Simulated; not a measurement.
Crystal: Bi2TeSe2 (Skippenite).

```xyz
5
Lattice="2.0915 1.2075 9.7123 -2.0915 1.2075 9.7123 0.0000 -2.4151 9.7123" Properties=species:S:1:pos:R:3 pbc="T T T"
Bi    0.0000    0.0000   17.5387
Bi    0.0000    0.0000   11.5983
Te    0.0000    0.0000    0.0000
Se    0.0000    0.0000   22.9716
Se    0.0000    0.0000    6.1654
```

```yaml
Program: an electronic-structure code
Task: relaxation of cell and atoms
Functional: revPBE
Potentials_or_basis: built-in PAW
Cutoff: "420 eV (not typed: the program's choice for these potentials)"
k_mesh: 7 × 7 × 7
Occupations: fermi-dirac, width 0.05 eV
Spin: no spin polarisation
```

At the start: volume 29.43 Å³/atom.

**Question.** Where does the relaxation end?

**Answer.** It ends after 20 steps and the volume is 42.39 Å³/atom (+44.0 %); space group R-3m (No. 166, to 0.05 Å).

Step by step:
```tsv
step	energy change (eV)	largest force (eV/Å)	volume (Å³)
1	0.0000	1.8675	147.17
2	-0.5591	0.1774	157.93
3	-0.6265	0.0296	168.27
4	-0.6527	0.0207	173.36
5	-0.6722	0.0389	179.23
6	-0.6725	0.0091	181.79
7	-0.6730	0.0012	180.65
8	-0.6871	0.0020	180.65
9	-0.6944	0.0161	184.32
10	-0.7027	0.0363	190.99
11	-0.7039	0.0676	199.40
12	-0.7054	0.0205	199.99
13	-0.7057	0.0025	199.27
14	-0.7086	0.0028	199.27
15	-0.7088	0.0032	200.54
16	-0.7091	0.0092	206.19
17	-0.7090	0.0056	209.29
18	-0.7088	0.0013	211.50
19	-0.7088	0.0004	211.96
20	-0.7101	0.0006	211.96
```

Final structure:
```yaml
crystal:
  lattice:
    - [2.15497, 1.24417, 13.17583]
    - [-2.15497, 1.24417, 13.17583]
    - [0.00000, -2.48835, 13.17583]
  atoms:
    - { symbol: Bi, position: [0.61222, 0.61222, 0.61222] }
    - { symbol: Bi, position: [0.38778, 0.38778, 0.38778] }
    - { symbol: Te, position: [0.00000, 0.00000, 0.00000] }
    - { symbol: Se, position: [0.75928, 0.75928, 0.75928] }
    - { symbol: Se, position: [0.24072, 0.24072, 0.24072] }
```

Caveat: the volume moved by over 15 %; the plane-wave basis is chosen anew once the cell has moved, so the energies of steps on either side of that aren't comparable; the volume moved by +44 % from the deposited cell, more than functionals usually miss; the PAW data sets come from PBE, with cores solved anew for the run's functional, which leaves a small shift of forces and pressure.

Timing: a run of the revPBE cell relaxation behind this (5 atoms in its input) took 5.9 min of wall time on one thread of Intel Xeon at 2.3 GHz, with a peak memory of 0.71 GiB. Launch command: `dft run input.yaml --threads 1 --pin off --max-ram 3584MiB --backend cpu --events-out ev --progress --plain --runs-dir out`. The host was shared, so the time is rough. The program was a development build.
